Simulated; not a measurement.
# SnBiO4: the cost of one run

Method: DFT PBE, scalar-relativistic, plane waves, PAW.

### 1 Starting point

It takes space group I-4m2 (No. 119, tetragonal). Conventional cell: a = 4.200 Å, b = 4.200 Å, c = 10.950 Å, α = 90.00°, β = 90.00°, γ = 90.00°. Around Sn (site symmetry -4m2) lie 6 O at 2.10 to 2.14 Å. Around Bi (site symmetry -4m2) lie 6 O at 2.19 to 2.30 Å. O (site symmetry 2mm) is surrounded by 1 Sn at 2.10 Å and 2 Bi at 2.19 Å. O (site symmetry 2mm) is surrounded by 2 Sn at 2.14 Å and 1 Bi at 2.30 Å.

Structure file:

```xyz
6
Lattice="-2.0998 2.0998 5.4750 2.0998 -2.0998 5.4750 2.0998 2.0998 -5.4750" Properties=species:S:1:pos:R:3 pbc="T T T"
Sn    0.0000    2.0998    2.7375
Bi    0.0000    0.0000    0.0000
O     0.0000    2.0998    4.8410
O     0.0000    0.0000    2.3019
O     0.0000    0.0000    8.6481
O     0.0000    2.0998    0.6340
```

The start is a polymorph listed in a database, not an invented cell.

### 2 A first look at the guess

input.yaml reads:

```yaml
crystal:
  lattice:
    - [-2.0997889, 2.0997889, 5.47500706]
    - [2.0997889, -2.0997889, 5.47500706]
    - [2.0997889, 2.0997889, -5.47500706]
  atoms:
    - { symbol: Sn, position: [0.75, 0.25, 0.5] }
    - { symbol: Bi, position: [0.0, 0.0, 0.0] }
    - { symbol: O, position: [0.942101, 0.442101, 0.5] }
    - { symbol: O, position: [0.210217, 0.210217, 0.0] }
    - { symbol: O, position: [0.789783, 0.789783, 0.0] }
    - { symbol: O, position: [0.557899, 0.057899, 0.5] }
basis:
  ecutwfc: 420
kpoints:
  mp_grid: { grid: [6, 6, 6] }
hamiltonian:
  xc: pbe
scf:
  occupations: { method: gaussian, width: 0.1 }
  lower_state_search: "off"
output:
  forces: true
  stress: true
  eigenvalues: true
```

Command:

```
$ dft run input.yaml --threads 1 --pin off --max-ram 2560MiB --backend cpu --events-out ev --progress --plain --runs-dir out
```

**Question.** How long does this run take on 1 thread of Arm Neoverse V2, shared host, and how much memory does it need?

About 9.4 s, with a peak of 0.36 GiB.
